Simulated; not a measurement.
Al2Pd:

```
CELL_PARAMETERS angstrom
0.00000 2.94954 2.94954
2.94954 0.00000 2.94954
2.94954 2.94954 0.00000
ATOMIC_POSITIONS crystal
Pd 0.00000 0.00000 0.00000
Al 0.75000 0.75000 0.75000
Al 0.25000 0.25000 0.25000
```

The cell comes from a database or a generator and needn't be the stable form of this composition.

```yaml
Program: an electronic-structure code
Task: single point
Functional: PBEsol
Potentials_or_basis: built-in PAW
Cutoff: "420 eV (not typed: the program's choice for these potentials)"
k_mesh: 8 × 8 × 8
Occupations: fermi-dirac, width 0.05 eV
Spin: no spin polarisation
```

On this cell: pressure -0.7 GPa; largest force zero by symmetry; band gap on the k mesh none (metal or under the smearing width).

The same run follows on a disturbed copy (atoms moved at random, drawn with an rms of 0.05 Å):

```
CELL_PARAMETERS angstrom
0.00000 2.94954 2.94954
2.94954 0.00000 2.94954
2.94954 2.94954 0.00000
ATOMIC_POSITIONS crystal
Pd 0.00051 0.00242 0.99293
Al 0.74856 0.74832 0.75438
Al 0.25303 0.24903 0.24904
```

Problem. What does the disturbed cell give?

Solution. The energy (extrapolated to zero smearing) moves by +1.5 meV/atom; pressure -0.6 GPa; largest force 0.236 eV/Å; band gap on the k mesh none (metal or under the smearing width).

Forces on the atoms (eV/Å):
```
Pd   0.107  0.198 -0.072
Al  -0.101 -0.106  0.088
Al  -0.006 -0.092 -0.016
```

Stress tensor (GPa, compression positive):
```
-0.63 -0.30  0.04
-0.30 -0.65  0.28
 0.04  0.28 -0.62
```

Caveats: the PAW data sets come from PBE, with cores solved anew for the run's functional, which leaves a small shift of forces and pressure.

Cost: of two timed runs behind this (PBEsol single point; inputs of 3 atoms), the shorter needed 1.4 s of wall time and the longer 12 s, on one thread of Intel Xeon at 2.3 GHz. Launch command: `dft run input.yaml --threads 1 --pin off --max-ram 3584MiB --backend cpu --events-out ev --progress --plain --runs-dir out`. The hosts were shared with other jobs. The program was a development build.
